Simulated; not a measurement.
Crystal: MgTi.

```
Ti Mg
1.0
     4.57017   -2.61394    0.00000
     4.57017    2.61394    0.00000
    -3.36618    0.00000    4.85944
Ti Mg
3 3
Cartesian
  2.8871 0.0126 2.4297
  4.2125 -0.8780 4.8251
  1.5617 -0.8780 0.0343
  -0.1775 -0.0047 2.4121
  5.9517 -0.0047 2.4473
  4.5702 -0.8610 0.0000
```

The cell comes from a database or a generator and needn't be the stable form of this composition.

* Program: an electronic-structure code
* Task: single point
* Functional: PBE
* Potentials or basis: built-in PAW
* Cutoff: 420 eV (not typed: the program's choice for these potentials)
* k mesh: 6 × 6 × 6
* Occupations: fermi-dirac, width 0.05 eV
* Spin: no spin polarisation

On this cell: pressure -0.4 GPa; largest force 0.057 eV/Å; band gap on the k mesh none (metal or under the smearing width).

The same run follows on a disturbed copy (atoms moved at random, drawn with an rms of 0.05 Å):

```
CELL_PARAMETERS angstrom
4.57017 -2.61394 0.00000
4.57017 2.61394 0.00000
-3.36618 0.00000 4.85944
ATOMIC_POSITIONS crystal
Ti 0.51041 0.49563 0.50074
Ti 0.99720 0.66538 0.99544
Ti 0.33760 0.01054 0.00544
Mg 0.16010 0.15289 0.47878
Mg 0.84591 0.84209 0.50588
Mg 0.66627 0.32351 0.98768
```

Question: What does the disturbed cell give?

Answer: The energy (extrapolated to zero smearing) moves by +7.6 meV/atom; pressure -0.3 GPa; largest force 0.429 eV/Å; band gap on the k mesh none (metal or under the smearing width).

Forces on the atoms (eV/Å):
```
Ti   0.053  0.324 -0.082
Ti  -0.124 -0.263 -0.251
Ti   0.026 -0.212  0.002
Mg   0.220  0.045  0.366
Mg  -0.260 -0.143 -0.218
Mg   0.085  0.250  0.184
```

Stress tensor (GPa, compression positive):
```
 0.40 -0.06 -0.22
-0.06 -0.07  0.03
-0.22  0.03 -1.32
```

Cost: of two timed runs behind this (PBE single point; inputs of 6 atoms), the shorter took 24 s of wall time and the longer 40 s, on 2 threads of Intel Xeon at 2.5 GHz (Skylake/Cascade Lake). Launch command: `dft run input.yaml --threads 2 --pin off --max-ram 5120MiB --backend cpu --events-out ev --progress --plain --runs-dir out`. The hosts were shared, so the times are rough. The program was a development build.
